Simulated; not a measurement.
# Trimethylarsine (C3H9As): a spread of methods and bases, part 2 of 2

Gaussian basis; the settings change from run to run. Earlier steps stand in the parts before.

### 8 B2PLYP/def2-mTZVPP

Set apart from the defaults: atoms shaken by 0.08 Å, the search for lower states set to off.

in.yaml reads:

```yaml
crystal:
  periodic: [false, false, false]
  atoms:
    - {symbol: C, position_ang: [-0.517112, 1.343574, -0.693686]}
    - {symbol: As, position_ang: [0.602178, -0.073626, -0.754362]}
    - {symbol: C, position_ang: [1.381191, 0.231510, 1.193988]}
    - {symbol: C, position_ang: [-0.609675, -1.502675, -0.273613]}
    - {symbol: H, position_ang: [0.087167, 2.433454, -0.779369]}
    - {symbol: H, position_ang: [-1.243543, 1.318667, 0.175131]}
    - {symbol: H, position_ang: [-1.356066, 1.372442, -1.522856]}
    - {symbol: H, position_ang: [0.628868, 0.178232, 1.726481]}
    - {symbol: H, position_ang: [2.013608, -0.978613, 1.146842]}
    - {symbol: H, position_ang: [2.023183, 0.848313, 1.023198]}
    - {symbol: H, position_ang: [-0.280779, -2.465898, -0.256658]}
    - {symbol: H, position_ang: [-1.527725, -1.597780, -1.170447]}
    - {symbol: H, position_ang: [-1.349309, -1.235654, 0.468839]}
basis:
  gaussian: {orbitals: def2-mTZVPP}
hamiltonian: {xc: {name: B2PLYP}}
scf: {lower_state_search: off}
output: {forces: true}
```

Command:

```bash
dft run in.yaml --threads 4 --pin off --events-out ev --progress --plain --max-ram 10444MiB
```

The log of the run:

```text
Functional definition: B2PLYP
  name "B2PLYP"
  cite "Grimme, J. Chem. Phys. 124, 034108 (2006) doi:10.1063/1.2148954"
  cite "Becke, Phys. Rev. A 38, 3098 (1988) doi:10.1103/PhysRevA.38.3098"
  cite "Lee, Yang & Parr, Phys. Rev. B 37, 785 (1988) doi:10.1103/PhysRevB.37.785"
  parameter a = 0.53
  parameter c = 0.27
  exchange = (1 - a)*b88_x + a*exact_x
  correlation = (1 - c)*lyp_c + c*(mp2_os + mp2_ss)
these checks for a lower state are left out or cut short: starts, cluster_reference, orbital_swaps, neighbouring_geometries, increment
1333 factors; integrals over basis functions are off by at most 1.1e-3 eV
mean field evaluation 1: about -64068.5155 eV, gradient 5.4e1 eV
mean field evaluation 2: about -64068.5190 eV, gradient 5.4e1 eV
mean field evaluation 4: about -64075.3161 eV, gradient 3.9e0 eV
mean field evaluation 8: about -64075.3527 eV, gradient 4.3e-1 eV
mean field evaluation 16: about -64075.3532 eV, gradient 4.4e-5 eV
mean field -64075.35319418 eV, -2354.7257980517 hartree, gradient 8.4e-6 eV, S^2 0.000000; 0 other end points of the search recorded, 0 dependent functions left out
12 core orbitals not correlated: weight in the atoms' cores, before any rotation towards them, 1.000 or more for the frozen orbitals, at most 0.000 for the correlated occupied ones
reference -64075.35336091 eV, -2354.7258041789 hartree; 18, 18 occupied and 108, 108 virtual orbitals, 1333 factors
second order -23.30658766 eV of doubles, -0.00000000 eV of singles
the calculation of the forces begins
Total energy: -64081.64613958 eV, -2354.9570595296 hartree
Atom 0 at    -0.517112     1.343574    -0.693686 Å, force    -4.175260     5.391565    -0.877283 eV/Å
Atom 1 at     0.602178    -0.073626    -0.754362 Å, force     3.228744    -2.171769     0.552927 eV/Å
Atom 2 at     1.381191     0.231510     1.193988 Å, force     1.421455   -12.190817    -6.730322 eV/Å
Atom 3 at    -0.609675    -1.502675    -0.273613 Å, force    -5.237901     2.198697    -3.280605 eV/Å
Atom 4 at     0.087167     2.433454    -0.779369 Å, force    -1.769130    -3.074792     0.441953 eV/Å
Atom 5 at    -1.243543     1.318667     0.175131 Å, force     1.282832     0.420315    -0.321407 eV/Å
Atom 6 at    -1.356066     1.372442    -1.522856 Å, force     2.051409    -0.086411     0.920881 eV/Å
Atom 7 at     0.628868     0.178232     1.726481 Å, force    -6.772254     0.238371     5.850476 eV/Å
Atom 8 at     2.013608    -0.978613     1.146842 Å, force    -1.842623     3.823449     0.811212 eV/Å
Atom 9 at     2.023183     0.848313     1.023198 Å, force     7.136737     7.691196    -0.770025 eV/Å
Atom 10 at    -0.280779    -2.465898    -0.256658 Å, force     1.347054    -2.500893     0.561197 eV/Å
Atom 11 at    -1.527725    -1.597780    -1.170447 Å, force     2.837393     0.389862     1.753955 eV/Å
Atom 12 at    -1.349309    -1.235654     0.468839 Å, force     0.491544    -0.128773     1.087041 eV/Å
Dipole moment:    -0.252289     0.066279     0.090859 e Å
Checks for a lower state left out: starts, cluster_reference, orbital_swaps, neighbouring_geometries, increment
```

It took 5.5 s on 4 threads of Intel Xeon at 2.70GHz, shared host; peak memory 0.52 GiB.

Largest force 13.998 eV/Å, dipole 1.33 D.

### 9 PBE-QIDH/def2-TZVP

Set apart from the defaults: multiplicity 3, atoms shaken by 0.03 Å.

in.yaml reads:

```yaml
crystal:
  periodic: [false, false, false]
  atoms:
    - {symbol: C, position_ang: [-0.630812, 1.467410, -0.750548]}
    - {symbol: As, position_ang: [0.604964, -0.128730, -0.841578]}
    - {symbol: C, position_ang: [1.466088, 0.062570, 1.006125]}
    - {symbol: C, position_ang: [-0.765320, -1.481262, -0.378060]}
    - {symbol: H, position_ang: [0.039526, 2.386387, -0.812238]}
    - {symbol: H, position_ang: [-1.144011, 1.394623, 0.219752]}
    - {symbol: H, position_ang: [-1.227944, 1.412187, -1.601161]}
    - {symbol: H, position_ang: [0.635860, 0.207780, 1.680826]}
    - {symbol: H, position_ang: [2.009697, -0.894653, 1.172777]}
    - {symbol: H, position_ang: [2.075171, 0.892600, 0.961210]}
    - {symbol: H, position_ang: [-0.235362, -2.447602, -0.084021]}
    - {symbol: H, position_ang: [-1.454224, -1.633246, -1.208833]}
    - {symbol: H, position_ang: [-1.312963, -1.123238, 0.594950]}
basis:
  gaussian: {orbitals: def2-TZVP}
magnetization: {spin_polarized: true, initial_magnetization: 2}
hamiltonian: {xc: {name: PBE-QIDH}}
output: {forces: true}
```

The command is unchanged.

The log of the run:

```text
Functional definition: PBE-QIDH
  name "PBE-QIDH"
  cite "Brémond, Sancho-García, Pérez-Jiménez & Adamo, J. Chem. Phys. 141, 031101 (2014) doi:10.1063/1.4890314"
  cite "Perdew, Burke & Ernzerhof, Phys. Rev. Lett. 77, 3865 (1996) doi:10.1103/PhysRevLett.77.3865"
  parameter a = 3^(-1/3)
  parameter c = 1/3
  exchange = (1 - a)*pbe_x + a*exact_x
  correlation = (1 - c)*pbe_c + c*(mp2_os + mp2_ss)
1371 factors; integrals over basis functions are off by at most 1.2e-3 eV
mean field evaluation 1: about -64059.9089 eV, gradient 3.4e1 eV
mean field evaluation 2: about -64060.0595 eV, gradient 3.4e1 eV
mean field evaluation 4: about -64066.0185 eV, gradient 3.0e0 eV
mean field evaluation 8: about -64066.1362 eV, gradient 2.5e-1 eV
mean field evaluation 16: about -64066.1392 eV, gradient 8.4e-3 eV
mean field evaluation 32: about -64066.1392 eV, gradient 1.1e-4 eV
mean field -64066.13921173 eV, -2354.3871904423 hartree, gradient 6.5e-6 eV, S^2 2.013489; 2 other end points of the search recorded, 0 dependent functions left out
12 core orbitals not correlated: weight in the atoms' cores, before any rotation towards them, 1.000 or more for the frozen orbitals, at most 0.000 for the correlated occupied ones
reference -64066.13922611 eV, -2354.3871909709 hartree; 19, 17 occupied and 164, 166 virtual orbitals, 1371 factors
second order -23.88901578 eV of doubles, -0.00000000 eV of singles
the calculation of the forces begins
Total energy: -64074.10223138 eV, -2354.6798260167 hartree
Atom 0 at    -0.630812     1.467410    -0.750548 Å, force     3.134022     1.225115     1.381541 eV/Å
Atom 1 at     0.604964    -0.128730    -0.841578 Å, force    -2.303106    -0.687705    -1.205768 eV/Å
Atom 2 at     1.466088     0.062570     1.006125 Å, force    -0.361918    -2.040132     1.089616 eV/Å
Atom 3 at    -0.765320    -1.481262    -0.378060 Å, force     0.729456    -0.928624     1.745785 eV/Å
Atom 4 at     0.039526     2.386387    -0.812238 Å, force    -1.161516    -0.997960     0.253809 eV/Å
Atom 5 at    -1.144011     1.394623     0.219752 Å, force     0.064410     0.168735    -0.420827 eV/Å
Atom 6 at    -1.227944     1.412187    -1.601161 Å, force    -1.168658    -0.101131    -1.084220 eV/Å
Atom 7 at     0.635860     0.207780     1.680826 Å, force    -0.209917    -0.017845     0.416577 eV/Å
Atom 8 at     2.009697    -0.894653     1.172777 Å, force    -0.436268     0.969482    -0.055325 eV/Å
Atom 9 at     2.075171     0.892600     0.961210 Å, force     1.499931     1.657196     0.049129 eV/Å
Atom 10 at    -0.235362    -2.447602    -0.084021 Å, force    -0.909906     1.170571    -0.541526 eV/Å
Atom 11 at    -1.454224    -1.633246    -1.208833 Å, force     0.080324     0.013116     0.373682 eV/Å
Atom 12 at    -1.312963    -1.123238     0.594950 Å, force     1.043145    -0.430817    -2.002471 eV/Å
Dipole moment:    -0.151164    -0.020438     0.060801 e Å
```

Run time: 28 s. Hardware: 4 threads of Intel Xeon at 2.70GHz, shared host; peak memory 1.1 GiB.

Largest force 3.638 eV/Å, dipole 0.79 D, ⟨S²⟩ 2.013.

### 10 wPBEh/def2-SVP

This run has charge -1, multiplicity 2, restricted open-shell orbitals, a point charge of 2.00 e beside it.

in.yaml reads:

```yaml
crystal:
  periodic: [false, false, false]
  atoms:
    - {symbol: C, position_ang: [-0.577263, 1.427429, -0.711852]}
    - {symbol: As, position_ang: [0.600070, -0.141278, -0.830237]}
    - {symbol: C, position_ang: [1.410306, 0.033529, 0.951331]}
    - {symbol: C, position_ang: [-0.747503, -1.487730, -0.348442]}
    - {symbol: H, position_ang: [0.024032, 2.335825, -0.770745]}
    - {symbol: H, position_ang: [-1.141091, 1.427930, 0.223234]}
    - {symbol: H, position_ang: [-1.272898, 1.421398, -1.552245]}
    - {symbol: H, position_ang: [0.647336, 0.173119, 1.719886]}
    - {symbol: H, position_ang: [1.987670, -0.864590, 1.175471]}
    - {symbol: H, position_ang: [2.088716, 0.887891, 0.957492]}
    - {symbol: H, position_ang: [-0.255189, -2.445647, -0.174575]}
    - {symbol: H, position_ang: [-1.449744, -1.607895, -1.174654]}
    - {symbol: H, position_ang: [-1.294341, -1.194783, 0.550136]}
basis:
  gaussian: {orbitals: def2-SVP, point_charges: [{charge: 2.00, position_ang: [5.978, -0.721, -0.746]}]}
total_charge: -1
magnetization: {spin_polarized: false, initial_magnetization: 1}
hamiltonian: {xc: {name: wPBEh}}
```

Launched as before.

The log of the run:

```text
Functional definition: wPBEh
  name "wPBEh"
  cite "Heyd, Scuseria & Ernzerhof, J. Chem. Phys. 118, 8207 (2003) doi:10.1063/1.1564060"
  cite "Krukau, Vydrov, Izmaylov & Scuseria, J. Chem. Phys. 125, 224106 (2006) doi:10.1063/1.2404663"
  cite "Heyd & Scuseria, J. Chem. Phys. 120, 7274 (2004) doi:10.1063/1.1668634"
  cite "Ernzerhof & Perdew, J. Chem. Phys. 109, 3313 (1998) doi:10.1063/1.476928"
  cite "Perdew, Burke & Ernzerhof, Phys. Rev. Lett. 77, 3865 (1996) doi:10.1103/PhysRevLett.77.3865"
  parent pbe
  parameter a = 0.25
  parameter omega = 0.11/bohr
  exchange = wpbe_x - a*pbe_x_sr(omega) + a*exact_x_sr(omega)
  correlation = pbe_c
1228 factors; integrals over basis functions are off by at most 1.4e-3 eV
103 factors; integrals over basis functions are off by at most 3.3e-7 eV
mean field evaluation 1: about -64073.6335 eV, gradient 5.2e1 eV
mean field evaluation 2: about -64073.9176 eV, gradient 5.2e1 eV
mean field evaluation 4: about -64080.0979 eV, gradient 1.4e1 eV
mean field evaluation 8: about -64080.8432 eV, gradient 1.6e0 eV
mean field evaluation 16: about -64080.8508 eV, gradient 2.0e-3 eV
mean field evaluation 32: about -64080.8379 eV, gradient 1.4e0 eV
a density is far from that of the atoms, so the factors are made again for it
1253 factors; integrals over basis functions are off by at most 1.5e-3 eV
103 factors; integrals over basis functions are off by at most 3.2e-7 eV
mean field -64080.85073666 eV, -2354.9278290117 hartree, gradient 2.3e-5 eV, S^2 0.750000; 0 other end points of the search recorded, 0 dependent functions left out
reference -64080.85077362 eV, -2354.9278303700 hartree; 31, 30 occupied and 88, 89 virtual orbitals, 1253 factors
Total energy: -64080.85077362 eV, -2354.9278303700 hartree
```

Wall time 11 s (4 threads of Intel Xeon at 2.70GHz, shared host); peak memory 0.4 GiB.

### 11 All runs side by side

```csv
level,charge,multiplicity,geometry,functions,energy (eV),time
r2SCAN0/cc-pVTZ-DK,1,2,relaxed,259,-64767.625,9.5 s
B3LYP5/ANO-RCC-VTZP,-1,2,relaxed,259,-64774.614,4.5 min
HF/aug-pcseg-2,0,1,"relaxed, point charge",404,-64031.252,12 s
wB97X/def2-TZVP,0,1,"shaken, point charge",195,-64092.544,4.4 s
wPBEh/ANO-RCC-VTZP,-1,2,relaxed,259,-64768.071,7.8 min
B3LYP/def2-SVPD,0,3,relaxed,170,-64086.106,45 s
B2PLYP/def2-mTZVPP,0,1,shaken,138,-64081.646,5.5 s
PBE-QIDH/def2-TZVP,0,3,shaken,195,-64074.102,28 s
wPBEh/def2-SVP,-1,2,"relaxed, point charge",119,-64080.851,11 s
```

### 12 Results

The summary covers parts 1 to 2.

| quantity | value |
| --- | --- |
| runs | 9 |
| quickest | wB97X/def2-TZVP, 4.4 s |
| slowest | wPBEh/ANO-RCC-VTZP, 7.8 min |

In words: The runs differ in state or geometry as well as level, so their energies can't be set against each other. wPBEh/ANO-RCC-VTZP took 106 times as long as wB97X/def2-TZVP. The jobs differ in tasks and options as well as level.
